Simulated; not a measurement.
# C₂H₈N₂Si: one molecule under many settings

How do the results and run time of C₂H₈N₂Si respond when the settings are drawn wide?

Program: an electronic-structure code, Gaussian basis. Level of theory: the settings change from run to run. These are calculated values, not measurements.

**1. The geometry**

An earlier PBE0-D4 in a triple-zeta def2 set relaxation fixed the geometry.

SMILES `N=C([SiH3])CN`, 13 atoms, charge 0, spin multiplicity 1.

Atoms are counted from 1 here; the program's logs count them from 0.

Bond lengths: N1–C2 1.268 Å, N1–H6 1.030 Å, C2–Si3 1.893 Å, C2–C4 1.519 Å, Si3–H7 1.490 Å, Si3–H8 1.490 Å, Si3–H9 1.480 Å, C4–N5 1.446 Å, C4–H10 1.101 Å, C4–H11 1.096 Å, N5–H12 1.011 Å, N5–H13 1.009 Å. Angles: C2–N1–H6 108.5°, N1–C2–Si3 117.6°, N1–C2–C4 123.4°, Si3–C2–C4 118.9°, C2–Si3–H7 109.3°, C2–Si3–H8 109.6°, C2–Si3–H9 110.0°, H7–Si3–H8 107.2°, H7–Si3–H9 110.3°, H8–Si3–H9 110.4°, C2–C4–N5 111.9°, C2–C4–H10 108.4°, C2–C4–H11 107.3°, N5–C4–H10 114.2°, N5–C4–H11 109.1°, H10–C4–H11 105.5°, C4–N5–H12 111.7°, C4–N5–H13 111.9° and more.

**2. wB97M-V/6-31++G****

Contents of in.yaml:

```yaml
crystal:
  periodic: [false, false, false]
  atoms:
    - {symbol: N, position_ang: [-1.423158, 0.009900, 1.004689]}
    - {symbol: C, position_ang: [-0.335537, -0.252982, 0.407730]}
    - {symbol: Si, position_ang: [0.706624, -1.686367, 1.073726]}
    - {symbol: C, position_ang: [0.167766, 0.524511, -0.795825]}
    - {symbol: N, position_ang: [-0.636808, 1.697805, -1.056448]}
    - {symbol: H, position_ang: [-1.873448, 0.804646, 0.529676]}
    - {symbol: H, position_ang: [1.968201, -1.149740, 1.656020]}
    - {symbol: H, position_ang: [1.088809, -2.589575, -0.048275]}
    - {symbol: H, position_ang: [-0.056071, -2.433073, 2.098680]}
    - {symbol: H, position_ang: [1.238683, 0.734882, -0.650097]}
    - {symbol: H, position_ang: [0.116425, -0.145955, -1.661203]}
    - {symbol: H, position_ang: [-0.325960, 2.491633, -0.513005]}
    - {symbol: H, position_ang: [-0.615226, 1.959517, -2.030770]}
basis:
  gaussian: {orbitals: "6-31++G**"}
hamiltonian: {xc: {name: wB97M-V}}
```

The run is started by

```bash
> dft run in.yaml --threads 4 --pin off --events-out ev --progress --plain --max-ram 10444MiB
```

The program printed (excerpt; [...] marks lines left out):

```text
Functional definition: wB97M-V
  name "wB97M-V"
  cite "Mardirossian & Head-Gordon, J. Chem. Phys. 144, 214110 (2016) doi:10.1063/1.4952647"
  cite "Becke, J. Chem. Phys. 107, 8554 (1997) doi:10.1063/1.475007"
  cite "Vydrov & Van Voorhis, J. Chem. Phys. 133, 244103 (2010) doi:10.1063/1.3521275"
  # Of w^i u^j: cxij and so on, Table III.
[...]
  gx(w, u) = 1 - cx + cx01*u + cx10*w
  gss(w, u) = css00 + css04*u^4 + css10*w + css20*w^2 + css43*w^4*u^3
  gos(w, u) = cos00 + cos10*w + (cos20 + cos21*u)*w^2 + (cos60 + cos61*u)*w^6
[...]
      + integral(e_c_pw_mod_opposite_spin*gos(b97_w_opposite, b97_u_opposite)) + vv10(b, c)
1517 factors; their error is unknown
378 factors; integrals over basis functions are off by at most 2.0e-5 eV
[...]
mean field -13058.17930438 eV, -479.8792382841 hartree, gradient 7.6e-5 eV, S^2 0.000000; 0 other end points of the search recorded, 0 dependent functions left out
reference -13058.17941923 eV, -479.8792425048 hartree; 24, 24 occupied and 123, 123 virtual orbitals, 1517 factors
Total energy: -13058.17941923 eV, -479.8792425048 hartree
```

It took 3.3 s on 4 threads of Intel Xeon Platinum 8488C, shared host.

**3. r2SCAN50/def2-mTZVP**

This run has a grid of angular degree 11, D3(BJ) dispersion, high accuracy.

Edit in.yaml of step 2 so:

```diff
@@ -17,3 +17,4 @@
 basis:
-  gaussian: {orbitals: "6-31++G**"}
-hamiltonian: {xc: {name: wB97M-V}}
+  gaussian: {orbitals: def2-mTZVP, final_grid: {core_spheres: 5, valence_spheres: 4, degree: 11}}
+hamiltonian: {xc: {name: r2SCAN50}, dispersion: d3bj}
+accuracy: high
```

Same command.

The program printed (excerpt; [...] marks lines left out):

```text
Warning: the engine holds no damping parameters fitted to this dispersion correction and functional, so the run takes those fitted to r2scan50 beside the three-body term, which d3bj leaves out (hamiltonian.dispersion, under Limitations)
Functional definition: r2SCAN50
  name "r2SCAN50"
  cite "Bursch, Neugebauer, Ehlert & Grimme, J. Chem. Phys. 156, 134105 (2022) doi:10.1063/5.0086040"
  cite "Furness, Kaplan, Ning, Perdew & Sun, J. Phys. Chem. Lett. 11, 8208 (2020) doi:10.1021/acs.jpclett.0c02405"
  cite "Furness, Kaplan, Ning, Perdew & Sun, J. Phys. Chem. Lett. 11, 9248 (2020) doi:10.1021/acs.jpclett.0c03077"
  parent r2scan
[...]
2602 factors; integrals over basis functions are off by at most 1.4e-8 eV
[...]
mean field -13057.35500853 eV, -479.8489459705 hartree, gradient 4.0e-8 eV, S^2 0.000000; 0 other end points of the search recorded, 0 dependent functions left out
reference -13057.35500965 eV, -479.8489460115 hartree; 24, 24 occupied and 98, 98 virtual orbitals, 2602 factors
Total energy: -13057.45746615 eV, -479.8527112184 hartree
```

It took 2.1 s on 4 threads of Intel Xeon Platinum 8488C, shared host.

**4. B2GP-PLYP/x2c-TZVPPall**

Edit in.yaml of step 3 so:

```diff
@@ -17,4 +17,4 @@
 basis:
-  gaussian: {orbitals: def2-mTZVP, final_grid: {core_spheres: 5, valence_spheres: 4, degree: 11}}
-hamiltonian: {xc: {name: r2SCAN50}, dispersion: d3bj}
-accuracy: high
+  gaussian: {orbitals: x2c-TZVPPall}
+hamiltonian: {xc: {name: B2GP-PLYP}}
+output: {forces: true}
```

The command is unchanged.

The program printed (excerpt; [...] marks lines left out):

```text
Functional definition: B2GP-PLYP
  name "B2GP-PLYP"
  cite "Karton, Tarnopolsky, Lamère, Schatz & Martin, J. Phys. Chem. A 112, 12868 (2008) doi:10.1021/jp801805p"
  cite "Becke, Phys. Rev. A 38, 3098 (1988) doi:10.1103/PhysRevA.38.3098"
  cite "Lee, Yang & Parr, Phys. Rev. B 37, 785 (1988) doi:10.1103/PhysRevB.37.785"
[...]
1630 factors; integrals over basis functions are off by at most 1.0e-3 eV
[...]
mean field -13062.62318503 eV, -480.0425478859 hartree, gradient 6.9e-6 eV, S^2 0.000000; 0 other end points of the search recorded, 0 dependent functions left out
9 core orbitals not correlated: weight in the atoms' cores, before any rotation towards them, 1.000 or more for the frozen orbitals, at most 0.000 for the correlated occupied ones
reference -13062.62332190 eV, -480.0425529156 hartree; 15, 15 occupied and 254, 254 virtual orbitals, 1630 factors
[...]
Atom 3 at     0.167766     0.524511    -0.795825 Å, force     0.295272    -0.190167    -0.163073 eV/Å
Atom 4 at    -0.636808     1.697805    -1.056448 Å, force    -0.068422     0.255091    -0.083102 eV/Å
Atom 5 at    -1.873448     0.804646     0.529676 Å, force     0.067999    -0.128576     0.093795 eV/Å
Atom 6 at     1.968201    -1.149740     1.656020 Å, force    -0.177843    -0.070576    -0.078693 eV/Å
Atom 7 at     1.088809    -2.589575    -0.048275 Å, force    -0.059967     0.126650     0.151682 eV/Å
Atom 8 at    -0.056071    -2.433073     2.098680 Å, force     0.110865     0.104583    -0.147482 eV/Å
Atom 9 at     1.238683     0.734882    -0.650097 Å, force    -0.183186    -0.013769    -0.018194 eV/Å
Atom 10 at     0.116425    -0.145955    -1.661203 Å, force    -0.005026     0.119597     0.121157 eV/Å
Atom 11 at    -0.325960     2.491633    -0.513005 Å, force    -0.035999    -0.095209    -0.091714 eV/Å
Atom 12 at    -0.615226     1.959517    -2.030770 Å, force     0.018333    -0.014716     0.129659 eV/Å
Dipole moment:     0.381451     0.355969    -0.498237 e Å
```

Run time: 10 s. Hardware: 4 threads of Intel Xeon Platinum 8488C, shared host; peak memory 0.97 GiB.

Largest force 0.447 eV/Å, dipole 3.47 D.

**5. RPA/ANO-RCC-VTZP**

Set apart from the defaults: atoms shaken by 0.03 Å, correlated electrons set to all, the search for lower states set to light.

Contents of in.yaml:

```yaml
crystal:
  periodic: [false, false, false]
  atoms:
    - {symbol: N, position_ang: [-1.416645, 0.004775, 1.021704]}
    - {symbol: C, position_ang: [-0.340248, -0.266664, 0.426697]}
    - {symbol: Si, position_ang: [0.693019, -1.702799, 1.061212]}
    - {symbol: C, position_ang: [0.163378, 0.514994, -0.810345]}
    - {symbol: N, position_ang: [-0.645139, 1.715561, -1.022502]}
    - {symbol: H, position_ang: [-1.860482, 0.789560, 0.516075]}
    - {symbol: H, position_ang: [1.969119, -1.107827, 1.663307]}
    - {symbol: H, position_ang: [1.113201, -2.607865, -0.003707]}
    - {symbol: H, position_ang: [-0.153266, -2.438472, 2.093071]}
    - {symbol: H, position_ang: [1.265867, 0.742407, -0.692425]}
    - {symbol: H, position_ang: [0.116516, -0.093561, -1.677391]}
    - {symbol: H, position_ang: [-0.361891, 2.487910, -0.551273]}
    - {symbol: H, position_ang: [-0.615826, 1.941939, -2.094047]}
basis:
  gaussian: {orbitals: ANO-RCC-VTZP}
hamiltonian: {xc: {name: HSE06}}
correlation: {method: rpa, electrons: all}
scf: {lower_state_search: light}
```

Launched as before.

The program printed (excerpt; [...] marks lines left out):

```text
Functional definition: HSE06
  name "HSE06"
  cite "Heyd, Scuseria & Ernzerhof, J. Chem. Phys. 118, 8207 (2003) doi:10.1063/1.1564060"
  cite "Krukau, Vydrov, Izmaylov & Scuseria, J. Chem. Phys. 125, 224106 (2006) doi:10.1063/1.2404663"
  cite "Heyd & Scuseria, J. Chem. Phys. 120, 7274 (2004) doi:10.1063/1.1668634"
  cite "Ernzerhof & Perdew, J. Chem. Phys. 109, 3313 (1998) doi:10.1063/1.476928"
  cite "Perdew, Burke & Ernzerhof, Phys. Rev. Lett. 77, 3865 (1996) doi:10.1103/PhysRevLett.77.3865"
  parent pbe
[...]
  # The whole range is PBE's own exchange, as in plane waves. The composition of these papers is wPBEh.
[...]
1532 factors; integrals over basis functions are off by at most 1.2e-3 eV
155 factors; integrals over basis functions are off by at most 9.2e-7 eV
[...]
mean field -13072.40795587 eV, -480.4021315819 hartree, gradient 2.3e-6 eV, S^2 0.000000; 0 other end points of the search recorded, 0 dependent functions left out
reference -13032.44835754 eV, -478.9336434287 hartree; 24, 24 occupied and 242, 242 virtual orbitals, 1532 factors
Total energy: -13073.41347511 eV, -480.4390837323 hartree
Relativity: scalar
```

Wall time 16 s (4 threads of Intel Xeon Platinum 8488C, shared host); peak memory 1 GiB.

**6. r2SCAN50/def2-mTZVPP**

This run has charge +1, multiplicity 2, restricted open-shell orbitals, atoms shaken by 0.08 Å, D4 dispersion.

Contents of in.yaml:

```yaml
crystal:
  periodic: [false, false, false]
  atoms:
    - {symbol: N, position_ang: [-1.469833, 0.030841, 1.001504]}
    - {symbol: C, position_ang: [-0.364154, -0.160106, 0.264177]}
    - {symbol: Si, position_ang: [0.596240, -1.757979, 1.126855]}
    - {symbol: C, position_ang: [0.184372, 0.427841, -0.789126]}
    - {symbol: N, position_ang: [-0.622903, 1.848667, -1.013120]}
    - {symbol: H, position_ang: [-1.853264, 0.708537, 0.590333]}
    - {symbol: H, position_ang: [1.992858, -1.115325, 1.583254]}
    - {symbol: H, position_ang: [1.095582, -2.663785, -0.076418]}
    - {symbol: H, position_ang: [-0.169514, -2.483065, 2.086926]}
    - {symbol: H, position_ang: [1.206271, 0.621983, -0.696047]}
    - {symbol: H, position_ang: [0.159697, -0.075164, -1.711211]}
    - {symbol: H, position_ang: [-0.285152, 2.493021, -0.523893]}
    - {symbol: H, position_ang: [-0.697042, 1.951471, -2.112085]}
basis:
  gaussian: {orbitals: def2-mTZVPP}
total_charge: 1
magnetization: {spin_polarized: false, initial_magnetization: 1}
hamiltonian: {xc: {name: r2SCAN50}, dispersion: d4}
output: {forces: true}
```

Launched as before.

The program printed (excerpt; [...] marks lines left out):

```text
Functional definition: r2SCAN50
  name "r2SCAN50"
  cite "Bursch, Neugebauer, Ehlert & Grimme, J. Chem. Phys. 156, 134105 (2022) doi:10.1063/5.0086040"
  cite "Furness, Kaplan, Ning, Perdew & Sun, J. Phys. Chem. Lett. 11, 8208 (2020) doi:10.1021/acs.jpclett.0c02405"
  cite "Furness, Kaplan, Ning, Perdew & Sun, J. Phys. Chem. Lett. 11, 9248 (2020) doi:10.1021/acs.jpclett.0c03077"
  parent r2scan
[...]
1413 factors; integrals over basis functions are off by at most 1.2e-3 eV
[...]
mean field -13044.81999644 eV, -479.3882927727 hartree, gradient 5.7e-6 eV, S^2 0.750000; 10 other end points of the search recorded, 0 dependent functions left out
[...]
reference -13044.82000413 eV, -479.3882930552 hartree; 24, 23 occupied and 129, 130 virtual orbitals, 1413 factors
Total energy: -13044.89615476 eV, -479.3910915392 hartree
[...]
Atom 3 at     0.184372     0.427841    -0.789126 Å, force    -1.196183     4.105420    -3.292155 eV/Å
Atom 4 at    -0.622903     1.848667    -1.013120 Å, force    -0.402119    -9.222024    -9.585370 eV/Å
Atom 5 at    -1.853264     0.708537     0.590333 Å, force    -5.158435     7.523909    -3.665480 eV/Å
Atom 6 at     1.992858    -1.115325     1.583254 Å, force    -1.828808    -0.688343    -0.168944 eV/Å
Atom 7 at     1.095582    -2.663785    -0.076418 Å, force    -0.810095     0.875942     1.244388 eV/Å
Atom 8 at    -0.169514    -2.483065     2.086926 Å, force    -0.563921    -0.032322     0.495459 eV/Å
Atom 9 at     1.206271     0.621983    -0.696047 Å, force     1.665429     1.348042     0.582645 eV/Å
Atom 10 at     0.159697    -0.075164    -1.711211 Å, force    -0.781471    -0.873462    -1.142657 eV/Å
Atom 11 at    -0.285152     2.493021    -0.523893 Å, force     2.818414     7.731401     5.432990 eV/Å
Atom 12 at    -0.697042     1.951471    -2.112085 Å, force    -0.574103     0.677082     3.345661 eV/Å
Dipole moment:     0.125984     1.379641    -1.322468 e Å
```

Run time: 15 s. Hardware: 4 threads of Intel Xeon Platinum 8488C, shared host.

Largest force 13.307 eV/Å.

[end of part 1 of 2]
